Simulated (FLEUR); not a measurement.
The system is TeAs.

```
Te As
1.0
     0.00000    2.96767    2.96767
     2.96767    0.00000    2.96767
     2.96767    2.96767    0.00000
Te As
1 1
Direct
  0.50000 0.50000 0.50000
  0.00000 0.00000 0.00000
```

The cell comes from a database or a generator and needn't be the stable form of this composition.

- Program: FLEUR MaX-R8.1 (later development tree)
- Task: single point
- Functional: PBEsol
- Potentials or basis: all-electron
- Basis: FLAPW
- Kmax: 4.1 1/bohr
- k mesh: 8 × 8 × 8
- Occupations: fermi-dirac, width 0.05 eV
- Spin: no spin polarisation
- Gmax: 12.7 1/bohr
- Muffin-tin radii: Te 2.59, As 2.45 bohr
- lmax: Te 10, As 10
- lnonsphr: Te 10, As 10
- Local orbitals a species: Te 6, As 6
- Max iterations: 60
- Mixing factor: 0.05
- Mixer: Anderson
- Mixer history: 15

On this cell: largest force zero by symmetry; band gap on the k mesh none (metal or under the smearing width).

The same run follows on a disturbed copy (atoms moved at random, drawn with an rms of 0.05 Å):

```
Te As
1.0
     0.00000    2.96767    2.96767
     2.96767    0.00000    2.96767
     2.96767    2.96767    0.00000
Te As
1 1
Direct
  0.50533 0.49467 0.48366
  0.00729 0.00267 0.99017
```

Q: What changes?

A: The energy (extrapolated to zero smearing) moves by +2.9 meV/atom; largest force 0.199 eV/Å; band gap on the k mesh none (metal or under the smearing width).

Forces on the atoms (eV/Å):
```
Te   0.148  0.086  0.101
As  -0.148 -0.086 -0.101
```

Time and hardware: of two timed runs behind this (PBEsol single point; inputs of 2 atoms), the shorter needed 70 s of wall time and the longer 23 min, on one thread of Arm Neoverse V2. Launch command: `inpgen -f crystal.txt -profile fastHighL; fleur_MPI`. The hosts were shared, so the times are rough.
